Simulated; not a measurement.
# Ta4C3: one candidate structure, part 2 of 3

Aim: relax Ta4C3 from this start, structure listed in a database for this formula (R3m, No. 160), and see where it ends.

DFT r2SCAN, scalar-relativistic, plane waves, PAW. The steps go on from the part before.

## 3. The relaxation

File input.yaml:

```yaml
crystal:
  lattice:
    - [1.5605887272, 0.9010063218, 10.227451145]
    - [-1.5605887272, 0.9010063218, 10.227451145]
    - [0.0, -1.8020126435, 10.227451145]
  atoms:
    - { symbol: Ta, position: [0.37344089, 0.37344089, 0.37344089] }
    - { symbol: Ta, position: [0.62447155, 0.62447155, 0.62447155] }
    - { symbol: Ta, position: [0.20982501, 0.20982501, 0.20982501] }
    - { symbol: Ta, position: [0.79443248, 0.79443248, 0.79443248] }
    - { symbol: C, position: [0.50236596, 0.50236596, 0.50236596] }
    - { symbol: C, position: [0.99570497, 0.99570497, 0.99570497] }
    - { symbol: C, position: [0.08475915, 0.08475915, 0.08475915] }
basis:
  ecutwfc: 500
kpoints:
  mp_grid: { grid: [12, 12, 12] }
hamiltonian:
  xc: r2scan
scf:
  occupations: { method: gaussian, width: 0.1 }
output:
  forces: true
  stress: true
  eigenvalues: true
relax:
  adjacent_minimum: "off"
  f_tol: 0.01
  max_steps: 80
  cell: { stress_tol: 0.05 }
```

Started as:

```bash
> dft run input.yaml --threads 1 --pin off --max-ram 3072MiB --backend cpu --events-out ev --progress --plain --runs-dir out
```

What it wrote:

```text
Warning: RAYON_NUM_THREADS=1 ignored (pool sized by the plan → 1); use --threads N
basis.fft_grid_basis auto: the FFT boxes are laid along the combinations [[1, 0, -1], [0, 1, -1], [0, 0, 1]] of the cell's own vectors, 3.121, 3.121 and 10.385 Å long. The dense box has 24×24×80 points. Along the cell's own vectors, as sized, it would have 80×80×80, 11.11 times as many. Of the 6 symmetry operations that the crystal satisfies within crystal.symmetry.tolerance (time reversal apart; of a slab, those that keep its plane) the dense box along the cell's own vectors carries 6, and the one as laid loses 4 of those. basis.fft_grid_basis: typed keeps the cell's own vectors: state it where this run's energies or levels are differenced outside the engine with another run's, or held beside a run that keeps those vectors.
Engine: dft, x86_64-unknown-linux-gnu
Pseudopotentials: kind: paw
Pseudopotential: Ta, paw, valence charge 13, recommended cutoff 500 eV (meta_gga), Ta.paw
Pseudopotential: C, paw, valence charge 4, recommended cutoff 500 eV (meta_gga), C.paw
Functional definition: r2SCAN
  parameter k0 = 0.174
  parameter k1 = 0.065
  parameter a1 = 4.9479
  exchange = r2scan_x(k0 = k0, k1 = k1, a1 = a1)
  correlation = r2scan_c
Crystal: 7 atoms, lattice volume = 86.285 Å³
Basis set: ecut = 500 eV, 2203 PW (Γ), FFT grids on a1−a3, a2−a3, a3, exchange–correlation on 96×96×320 points (64 copies of the dense FFT grid, shifted against one another)
Bands: 39, of which v1, the nominal top of the filled ones, is band 32 counted from 1 (31 counted from 0)
Symmetry: 6 space group operations
Space group: R3m (ITA 160), of the structure as read, at distance tolerance 4.4e-5 Å
k-points: 189 of 1728 (time reversal used)
Non-local potential: Ta, projectors of the file, l = 0: 3, l = 1: 2, l = 2: 2, l = 3: 1
Non-local potential: C, projectors of the file, l = 0: 2, l = 1: 2, l = 2: 1
PAW form: soft (Blöchl's): semilocal exchange-correlation on the pseudo side does not see the compensation charge
PAW frozen core: Ta, regenerated for the run's functional (the file was generated under x = pbe(κ = 0.804, μ = 0.2195149727645171), c = pbe(β = 0.06672455060314922))
PAW frozen core: C, regenerated for the run's functional (the file was generated under x = pbe(κ = 0.804, μ = 0.2195149727645171), c = pbe(β = 0.06672455060314922))
PAW one-centre angular grid: Ta, 590 points (default); XC on 160 Gauss nodes
PAW one-centre angular grid: C, 302 points (default); XC on 239 of its mesh's 2573 points in the sphere
Initial density: superposition of atomic densities (neutral atoms: chi_scale 0, normalization atom), corrected by the library's trained network
Initial wavefunctions: pseudopotential atomic-orbital guess
Functional: x = r2scan, c = r2scan; τ floored in thin density (d = 2e-4 eV/Å³)
SCF iter   1: F=—  HF=-40536.779825 eV  |F-HF|=—  |Δ(HF+E_count)|=         —  Δρ=1.28e-2  dr2=9.07e-1  dr2_τ=4.92e-1  ethr=1.77e-3  ⟨swp⟩=6.0  Hψ=29865  notcnv=0
preconditioner: auto → Kerker (q_TF=auto, 2.596 Å⁻¹)  [metal: Δε(μ)=0.018 eV  Ē_g=8.030 eV  σ=0.100 eV  W_gap=0.10  n_scr=32 (ndim 8)  ℏωp=22.6 eV  f_vac=0.000  D(μ)=1.44/eV (n_scr^D=4)]
SCF iter   2: F=—  HF=-40536.883699 eV  |F-HF|=—  |Δ(HF+E_count)|=   1.04e-1  Δρ=7.34e-3  dr2=1.94e-1  dr2_τ=5.99e-3  ethr=1.42e-3  ⟨swp⟩=1.9  Hψ=9425  notcnv=0  defer=216
SCF iter   3: F=—  HF=-40536.882809 eV  |F-HF|=—  |Δ(HF+E_count)|=   8.90e-4  Δρ=2.65e-3  dr2=3.27e-2  dr2_τ=1.78e-3  ethr=3.03e-4  ⟨swp⟩=1.4  Hψ=7164  notcnv=0  defer=347
SCF iter   4: F=—  HF=-40536.881243 eV  |F-HF|=—  |Δ(HF+E_count)|=   1.57e-3  Δρ=8.79e-4  dr2=2.44e-3  dr2_τ=2.56e-4  ethr=5.10e-5  ⟨swp⟩=2.0  Hψ=8982  notcnv=0  defer=347
SCF iter   5: F=—  HF=-40536.881084 eV  |F-HF|=—  |Δ(HF+E_count)|=   1.59e-4  Δρ=3.85e-4  dr2=1.70e-4  dr2_τ=6.96e-6  ethr=3.81e-6  ⟨swp⟩=2.0  Hψ=9985  notcnv=0  defer=347
SCF iter   6: F=—  HF=-40536.881117 eV  |F-HF|=—  |Δ(HF+E_count)|=   3.29e-5  Δρ=8.39e-5  dr2=1.59e-5  dr2_τ=1.29e-6  ethr=2.65e-7  ⟨swp⟩=2.0  Hψ=10836  notcnv=0  defer=347
SCF iter   7: F=—  HF=-40536.881119 eV  |F-HF|=—  |Δ(HF+E_count)|=   2.12e-6  Δρ=3.02e-5  dr2=1.19e-6  dr2_τ=1.57e-7  ethr=2.48e-8  ⟨swp⟩=2.0  Hψ=10199  notcnv=0  defer=361
SCF iter   8: F=—  HF=-40536.881119 eV  |F-HF|=—  |Δ(HF+E_count)|=   2.38e-7  Δρ=7.41e-6  dr2=1.33e-7  dr2_τ=1.07e-8  ethr=1.86e-9  ⟨swp⟩=2.0  Hψ=10445  notcnv=0  defer=361
SCF iter   9: F=-40536.881119 eV  HF=-40536.881119 eV  |F-HF|=1.36e-8  |Δ(HF+E_count)|=   1.41e-8  Δρ=3.25e-6  dr2=2.12e-8  dr2_τ=1.89e-9  ethr=1.56e-10  ⟨swp⟩=11.3  Hψ=30515  notcnv=0
SCF 1 converged in 9 iterations: F = -40536.881119 eV  dr2 = 2.12e-8
relax step   1: F+E_penalty+E_count = -40536.88111931 eV  Δ(F+E_penalty+E_count) = +0.000e0 eV  max|allowed force component| = 5.952e-2 eV/Å  Δτ_max = 0.0000 Å  P = -0.962 GPa  Ω = 86.285 Å³  (9 SCF iters, dr2 threshold 1.00e-7 eV, accepted)
Crystal: 7 atoms, lattice volume = 85.682 Å³
Basis set: ecut = 500 eV, 2179 PW (Γ), FFT grids on a1−a3, a2−a3, a3, exchange–correlation on 96×96×320 points (64 copies of the dense FFT grid, shifted against one another)
Initial density: handed on by an earlier stage of this run
Initial wavefunctions: those handed on with the density
iter 1 solved again at ethr=1.26e-5 eV; its pass at ethr=3.10e-3 eV (dr2=8.10e-3 eV) is discarded
SCF iter   1: F=—  HF=-40536.874091 eV  |F-HF|=—  |Δ(HF+E_count)|=         —  Δρ=1.02e-3  dr2=7.87e-3  dr2_τ=8.85e-3  ethr=1.26e-5  ⟨swp⟩=3.0  Hψ=35869  notcnv=0
preconditioner: auto → Kerker (q_TF=auto, 2.599 Å⁻¹)  [metal: Δε(μ)=0.014 eV  Ē_g=8.047 eV  σ=0.100 eV  W_gap=0.08  n_scr=32 (ndim 8)  ℏωp=22.7 eV  f_vac=0.000  D(μ)=1.24/eV (n_scr^D=4)]
SCF iter   2: F=—  HF=-40536.880373 eV  |F-HF|=—  |Δ(HF+E_count)|=   6.28e-3  Δρ=6.37e-4  dr2=1.87e-3  dr2_τ=3.30e-5  ethr=1.23e-5  ⟨swp⟩=2.3  Hψ=9522  notcnv=0
SCF iter   3: F=—  HF=-40536.880308 eV  |F-HF|=—  |Δ(HF+E_count)|=   6.56e-5  Δρ=2.73e-4  dr2=2.73e-4  dr2_τ=2.55e-5  ethr=2.92e-6  ⟨swp⟩=2.0  Hψ=9037  notcnv=0
SCF iter   4: F=—  HF=-40536.880291 eV  |F-HF|=—  |Δ(HF+E_count)|=   1.68e-5  Δρ=1.00e-4  dr2=5.65e-5  dr2_τ=9.93e-7  ethr=4.27e-7  ⟨swp⟩=2.0  Hψ=8383  notcnv=0
SCF iter   5: F=—  HF=-40536.880286 eV  |F-HF|=—  |Δ(HF+E_count)|=   4.54e-6  Δρ=2.89e-5  dr2=1.82e-6  dr2_τ=1.10e-7  ethr=8.83e-8  ⟨swp⟩=2.0  Hψ=8270  notcnv=0
SCF iter   6: F=-40536.880286 eV  HF=-40536.880286 eV  |F-HF|=1.00e-8  |Δ(HF+E_count)|=   1.02e-7  Δρ=7.84e-6  dr2=6.93e-8  dr2_τ=7.48e-9  ethr=1.09e-9  ⟨swp⟩=7.4  Hψ=33092  notcnv=0
SCF 2 converged in 6 iterations: F = -40536.880286 eV  dr2 = 6.93e-8
relax step   2: F+E_penalty+E_count = -40536.88028640 eV  Δ(F+E_penalty+E_count) = +8.329e-4 eV  max|allowed force component| = 1.072e-1 eV/Å  Δτ_max = 0.0067 Å  P = +1.045 GPa  Ω = 85.682 Å³  energy of the carried Pulay correction = +2.310e-4 eV  (6 SCF iters, dr2 threshold 7.00e-7 eV, rejected (line search))
Crystal: 7 atoms, lattice volume = 86.021 Å³
Basis set: ecut = 500 eV, 2191 PW (Γ), FFT grids on a1−a3, a2−a3, a3, exchange–correlation on 96×96×320 points (64 copies of the dense FFT grid, shifted against one another)
iter 1 solved again at ethr=9.90e-6 eV; its pass at ethr=3.10e-3 eV (dr2=6.34e-3 eV) is discarded
SCF iter   1: F=—  HF=-40536.877518 eV  |F-HF|=—  |Δ(HF+E_count)|=         —  Δρ=8.74e-4  dr2=6.02e-3  dr2_τ=9.56e-3  ethr=9.90e-6  ⟨swp⟩=1.6  Hψ=30090  notcnv=0
preconditioner: auto → Kerker (q_TF=auto, 2.597 Å⁻¹)  [metal: Δε(μ)=0.007 eV  Ē_g=8.030 eV  σ=0.100 eV  W_gap=0.04  n_scr=32 (ndim 8)  ℏωp=22.6 eV  f_vac=0.000  D(μ)=1.17/eV (n_scr^D=4)]
SCF iter   2: F=—  HF=-40536.882115 eV  |F-HF|=—  |Δ(HF+E_count)|=   4.60e-3  Δρ=5.00e-4  dr2=1.44e-3  dr2_τ=2.50e-5  ethr=9.41e-6  ⟨swp⟩=2.0  Hψ=9922  notcnv=0
SCF iter   3: F=—  HF=-40536.882068 eV  |F-HF|=—  |Δ(HF+E_count)|=   4.70e-5  Δρ=1.85e-4  dr2=1.62e-4  dr2_τ=1.16e-5  ethr=2.25e-6  ⟨swp⟩=1.3  Hψ=7460  notcnv=0
SCF iter   4: F=—  HF=-40536.882057 eV  |F-HF|=—  |Δ(HF+E_count)|=   1.16e-5  Δρ=6.97e-5  dr2=2.66e-5  dr2_τ=1.20e-6  ethr=2.53e-7  ⟨swp⟩=2.0  Hψ=8901  notcnv=0
SCF iter   5: F=—  HF=-40536.882055 eV  |F-HF|=—  |Δ(HF+E_count)|=   1.93e-6  Δρ=3.07e-5  dr2=1.23e-6  dr2_τ=9.39e-8  ethr=4.15e-8  ⟨swp⟩=2.0  Hψ=8490  notcnv=0
SCF iter   6: F=—  HF=-40536.882057 eV  |F-HF|=—  |Δ(HF+E_count)|=   2.06e-6  Δρ=7.59e-6  dr2=1.06e-7  dr2_τ=7.24e-9  ethr=1.92e-9  ⟨swp⟩=2.0  Hψ=10600  notcnv=0
SCF iter   7: F=—  HF=-40536.882057 eV  |F-HF|=—  |Δ(HF+E_count)|=   1.77e-8  Δρ=2.40e-6  dr2=8.31e-9  dr2_τ=7.62e-10  ethr=1.65e-10  ⟨swp⟩=2.0  Hψ=10609  notcnv=0
SCF iter   8: F=—  HF=-40536.882057 eV  |F-HF|=—  |Δ(HF+E_count)|=   3.30e-9  Δρ=6.33e-7  dr2=5.62e-10  dr2_τ=7.29e-11  ethr=1.30e-11  ⟨swp⟩=2.0  Hψ=11956  notcnv=0
SCF iter   9: F=—  HF=-40536.882057 eV  |F-HF|=—  |Δ(HF+E_count)|=  9.46e-11  Δρ=2.26e-7  dr2=7.33e-11  dr2_τ=9.65e-12  ethr=1.00e-12  ⟨swp⟩=5.6  Hψ=29449  notcnv=0
SCF iter  10: F=-40536.882057 eV  HF=-40536.882057 eV  |F-HF|=7.28e-12  |Δ(HF+E_count)|=  2.91e-11  Δρ=7.38e-8  dr2=1.15e-11  dr2_τ=1.07e-12  ethr=1.00e-12  ⟨swp⟩=4.9  Hψ=23960  notcnv=0
SCF 3 converged in 10 iterations: F = -40536.882057 eV  dr2 = 1.15e-11
relax step   3: F+E_penalty+E_count = -40536.88205699 eV  Δ(F+E_penalty+E_count) = -9.377e-4 eV  max|allowed force component| = 1.340e-2 eV/Å  Δτ_max = 0.0019 Å  P = +0.012 GPa  Ω = 86.021 Å³  energy of the carried Pulay correction = +1.010e-4 eV  (10 SCF iters, accepted)
iter 1 solved again at ethr=2.07e-8 eV; its pass at ethr=3.10e-3 eV (dr2=1.33e-5 eV) is discarded
SCF iter   1: F=—  HF=-40536.882046 eV  |F-HF|=—  |Δ(HF+E_count)|=         —  Δρ=7.03e-5  dr2=1.30e-5  dr2_τ=6.11e-5  ethr=2.07e-8  ⟨swp⟩=2.1  Hψ=35462  notcnv=0
preconditioner: auto → Kerker (q_TF=auto, 2.597 Å⁻¹)  [metal: Δε(μ)=0.010 eV  Ē_g=8.028 eV  σ=0.100 eV  W_gap=0.06  n_scr=32 (ndim 8)  ℏωp=22.6 eV  f_vac=0.000  D(μ)=1.19/eV (n_scr^D=4)]
SCF iter   2: F=—  HF=-40536.882071 eV  |F-HF|=—  |Δ(HF+E_count)|=   2.46e-5  Δρ=4.14e-5  dr2=3.49e-6  dr2_τ=7.08e-8  ethr=2.04e-8  ⟨swp⟩=2.0  Hψ=12429  notcnv=0
SCF iter   3: F=—  HF=-40536.882070 eV  |F-HF|=—  |Δ(HF+E_count)|=   1.32e-6  Δρ=1.24e-5  dr2=1.71e-7  dr2_τ=3.81e-8  ethr=5.46e-9  ⟨swp⟩=2.0  Hψ=9711  notcnv=0
SCF iter   4: F=—  HF=-40536.882070 eV  |F-HF|=—  |Δ(HF+E_count)|=   1.10e-8  Δρ=4.61e-6  dr2=3.23e-8  dr2_τ=1.52e-9  ethr=2.67e-10  ⟨swp⟩=2.0  Hψ=10166  notcnv=0
SCF iter   5: F=-40536.882070 eV  HF=-40536.882070 eV  |F-HF|=2.95e-9  |Δ(HF+E_count)|=  7.35e-10  Δρ=1.38e-6  dr2=4.80e-9  dr2_τ=3.63e-10  ethr=1.75e-11  ⟨swp⟩=5.2  Hψ=27036  notcnv=0
SCF 4 converged in 5 iterations: F = -40536.882070 eV  dr2 = 4.80e-9
relax step   4: F+E_penalty+E_count = -40536.88206971 eV  Δ(F+E_penalty+E_count) = -1.273e-5 eV  max|allowed force component| = 6.740e-3 eV/Å  Δτ_max = 0.0007 Å  P = +0.006 GPa  Ω = 86.021 Å³  energy of the carried Pulay correction = +1.011e-4 eV  (5 SCF iters, dr2 threshold 1.12e-8 eV, accepted)
Initial wavefunctions: pseudopotential atomic-orbital guess (no wavefunctions were taken with the density)
iter 1 solved again at ethr=5.14e-8 eV; its pass at ethr=3.10e-3 eV (dr2=3.29e-5 eV) is discarded
SCF iter   1: F=—  HF=-40536.881965 eV  |F-HF|=—  |Δ(HF+E_count)|=         —  Δρ=7.60e-6  dr2=9.72e-9  dr2_τ=5.23e-8  ethr=5.14e-8  ⟨swp⟩=4.0  Hψ=53731  notcnv=0
SCF iter   2: F=—  HF=-40536.881964 eV  |F-HF|=—  |Δ(HF+E_count)|=   1.11e-6  Δρ=4.11e-6  dr2=3.80e-9  dr2_τ=1.92e-9  ethr=1.52e-11  ⟨swp⟩=3.2  Hψ=14379  notcnv=0
SCF iter   3: F=—  HF=-40536.881964 eV  |F-HF|=—  |Δ(HF+E_count)|=   3.41e-9  Δρ=3.67e-7  dr2=4.35e-10  dr2_τ=2.69e-11  ethr=5.93e-12  ⟨swp⟩=2.0  Hψ=10463  notcnv=0
SCF iter   4: F=—  HF=-40536.881964 eV  |F-HF|=—  |Δ(HF+E_count)|=    0.00e0  Δρ=2.25e-7  dr2=8.35e-11  dr2_τ=4.91e-12  ethr=1.00e-12  ⟨swp⟩=1.8  Hψ=9426  notcnv=0
SCF iter   5: F=-40536.881964 eV  HF=-40536.881964 eV  |F-HF|=7.28e-12  |Δ(HF+E_count)|=  1.46e-11  Δρ=4.74e-8  dr2=4.42e-12  dr2_τ=8.50e-13  ethr=1.00e-12  ⟨swp⟩=5.5  Hψ=26299  notcnv=0
SCF 5 converged in 5 iterations: F = -40536.881964 eV  dr2 = 4.42e-12
relax step   5: F+E_penalty+E_count = -40536.88196368 eV  Δ(F+E_penalty+E_count) = +1.060e-4 eV  max|allowed force component| = 6.762e-3 eV/Å  Δτ_max = 0.0000 Å  P = +0.006 GPa  Ω = 86.021 Å³  stress off target by 2.30e-2 GPa  SCF on the basis re-selected at this cell (its energy is not comparable with the rows above)  (5 SCF iters)
basis re-selected at this cell: Δ(F+E_penalty+E_count) = +1.060e-4 eV, ΔP = +0.000 GPa vs the last step (what re-selecting the basis moved, of the pressure what is left beyond the Pulay correction that the steps carried, after the strain that the cell walked since its last selection, with what the two solves' SCF thresholds leave and, on support functions, any second-order correction that the steps lacked; it is no measure of the basis error at this ecutwfc). This SCF's stress stands 2.30e-2 GPa from its target on what of the cell is left free (relax.cell.stress_tol is 5.00e-2 GPa) and its largest allowed force component is 6.76e-3 eV/Å (relax.f_tol is 1.00e-2 eV/Å): within both
SCF converged after 5 iterations
Free energy (F): -40536.881964 eV
Harris-Foulkes:  -40536.881964 eV  (|F-HF|=7.28e-12)
Internal energy: -40536.876027 eV  (E = F + TS)
E sigma→0 (E₀):  -40536.878995 eV
Entropy (-TS):   -0.005936 eV (-0.848 meV/atom)
Fermi energy:    19.073079 eV
--- Per-component energies (eV) ---
  E_band       = -386.343810
  E_kinetic    = 1739.979456
  E_local      = -2375.310379  (includes V_loc(G=0)·N_el)
  E_nonlocal   = 136.600641
  E_hartree    = 824.843058
  E_xc         = -964.450134
  E_vxc        = -1089.320587  (∫ρ·V_xc dr)
  E_paw        = -33994.412422  (= ΣΔE_a)
  E_vpaw       = -502.387117  (= ΣTr[D̂ρ^β])
  E_aug_tail   = 0.000333  (compensation charges beyond the density's cutoff)
  E_vtau       = 54.407739  (kinetic-family band-sum trace: ∫τ·v_τ [+ j·A + Jᵃ·Aᵃ] dr)
  E_ewald      = -5901.027138
  E_core_change = -3.099442  (= ΣΔE_core)
  E_smearing   = -0.005936  (= −TS)
  E_closure    = 0.000000  (closes the sum)
  Σ components = -40536.881964   (vs F -40536.881964, Δ=0.00e0)
--- Forces (eV/Å), atoms counted from 1 ---
  atom   1  Ta     0.00000000    -0.00000000    -0.00199176
  atom   2  Ta    -0.00000000     0.00000000     0.00304715
  atom   3  Ta    -0.00000000    -0.00000000    -0.00676482
  atom   4  Ta     0.00000000     0.00000000     0.00094445
  atom   5  C      0.00000000     0.00000000     0.00537123
  atom   6  C      0.00000000     0.00000000     0.00016443
  atom   7  C      0.00000000    -0.00000000    -0.00078773
  max |Σ_I F_I| component: 1.71e-5 eV/Å
--- Stress (GPa, compression-positive) ---
       -0.002237       0.000000      -0.000000
        0.000000      -0.002237       0.000000
       -0.000000       0.000000       0.023045
  P = ⅓ Tr σ = 0.0062 GPa (0.062 kbar)
--- Band table (eV; the first three rows and the last of 189) ---
  k-point 0: bands = ["-51.5074", "-51.1887", "-50.9748", "-50.5867", "-17.6249", "-17.2535", "-17.1413", "-17.1413", "-16.8549", "-16.8155", "-16.8155", "-16.6022", "-16.6022", "-16.3709", "-16.2271", "-16.2271", "4.0835", "5.3375", "6.8559", "10.7861", "12.2536", "14.2323", "14.2323", "14.8899", "14.8899", "15.4229", "16.3621", "16.4669", "16.4669", "18.3612", "18.6621", "18.6621", "19.8910", "19.8910", "20.3245", "20.4224", "20.4224", "20.9758", "20.9758"]
  k-point 1: bands = ["-51.5048", "-51.1861", "-50.9723", "-50.5842", "-17.6113", "-17.2533", "-17.1823", "-17.1513", "-16.8818", "-16.8256", "-16.8237", "-16.6433", "-16.6110", "-16.3693", "-16.2646", "-16.2359", "4.2465", "5.4371", "6.8855", "10.9769", "12.2730", "14.0606", "14.3145", "14.6108", "14.9272", "15.4575", "16.0205", "16.3618", "16.4135", "18.2304", "18.5577", "18.8301", "19.1467", "19.7706", "19.9531", "20.5766", "20.8606", "21.0138", "21.2052"]
  k-point 2: bands = ["-51.4977", "-51.1789", "-50.9654", "-50.5774", "-17.5747", "-17.3223", "-17.2233", "-17.1785", "-16.9859", "-16.8530", "-16.8205", "-16.7449", "-16.6350", "-16.3904", "-16.3428", "-16.2600", "4.7032", "5.7012", "6.9303", "11.4889", "12.3781", "13.6023", "14.1070", "14.4955", "14.9830", "15.0649", "15.5812", "16.1390", "16.3133", "17.4624", "18.2726", "18.8229", "19.3129", "19.6372", "19.9658", "20.4594", "20.8863", "21.6747", "22.0240"]
  k-point 188: bands = ["-51.5074", "-51.1887", "-50.9748", "-50.5867", "-17.6105", "-17.2929", "-17.1413", "-17.1413", "-16.8158", "-16.8155", "-16.8155", "-16.6022", "-16.6022", "-16.3849", "-16.2271", "-16.2271", "4.1699", "5.1159", "7.0772", "10.4833", "12.6397", "14.2457", "14.2457", "14.8470", "14.8470", "14.8688", "16.5554", "16.5554", "17.3679", "17.6084", "18.6510", "18.6510", "19.7349", "19.7349", "20.0607", "20.0607", "20.4796", "21.4110", "21.4110"]
--- Relaxed structure (4 steps of the walk, 3 accepted, 1 SCFs on fresh bases) ---
  F+E_penalty+E_count = -40536.88196368 eV   max|allowed force component| = 6.762e-3 eV/Å   (the final SCF, on the basis selected at the relaxed cell)
  cell:  # Å, volume = 86.0205 Å³
    - [1.558922154557767, 0.9000441255962502, 10.217919829930054]
    - [-1.558922154557767, 0.9000441255962502, 10.217919829930054]
    - [-1.3981180133150748e-33, -1.8000882511425478, 10.217919829934456]
  atoms:
    - { symbol: Ta, position: [0.3734453597713281, 0.3734453597713281, 0.3734453597713281] }
    - { symbol: Ta, position: [0.6244783477724873, 0.6244783477724873, 0.6244783477724873] }
    - { symbol: Ta, position: [0.20978159509074404, 0.20978159509074404, 0.20978159509074404] }
    - { symbol: Ta, position: [0.7944313616874094, 0.7944313616874094, 0.7944313616874095] }
    - { symbol: C, position: [0.5023607325480536, 0.5023607325480536, 0.5023607325480536] }
    - { symbol: C, position: [0.9957504884894703, 0.9957504884894703, 0.9957504884894703] }
    - { symbol: C, position: [0.0847521246405073, 0.0847521246405073, 0.0847521246405073] }
```

Run time: 7.2 min. Hardware: 1 thread of AMD EPYC 7R43 (Zen 3), shared host; peak memory 0.98 GiB.

Step by step:

```csv
step,E - E(step 1) (eV/cell),largest force component (eV/Å),pressure (GPa),volume (Å³)
1,0.0000,0.0595,-0.96,86.28
2,0.0008,0.1072,1.04,85.68
3,-0.0009,0.0134,0.01,86.02
4,-0.0010,0.0067,0.01,86.02
5,-0.0008,0.0068,0.01,86.02
```

Step 1 is the start. Step 5 repeats the geometry before it on a plane-wave basis chosen anew for that cell, so its energy need not be comparable with the rows above. Step 2 was tried and not accepted.

Lengths and angles in the start's conventional setting:

|  | before | after | change |
| --- | --- | --- | --- |
| a (Å) | 3.121 | 3.118 | -0.1 % |
| b (Å) | 3.121 | 3.118 | -0.1 % |
| c (Å) | 30.682 | 30.654 | -0.1 % |
| volume (Å³/atom) | 12.33 | 12.29 | -0.3 % |
| shortest distance (Å) | 2.145 | 2.143 | -0.1 % |
| space group (0.01 Å) | R3m | R3m | same |

Forces and stress were held to the start's 6 operations: a distortion of lower symmetry was not tested.

(Continued in part 3 of 3.)
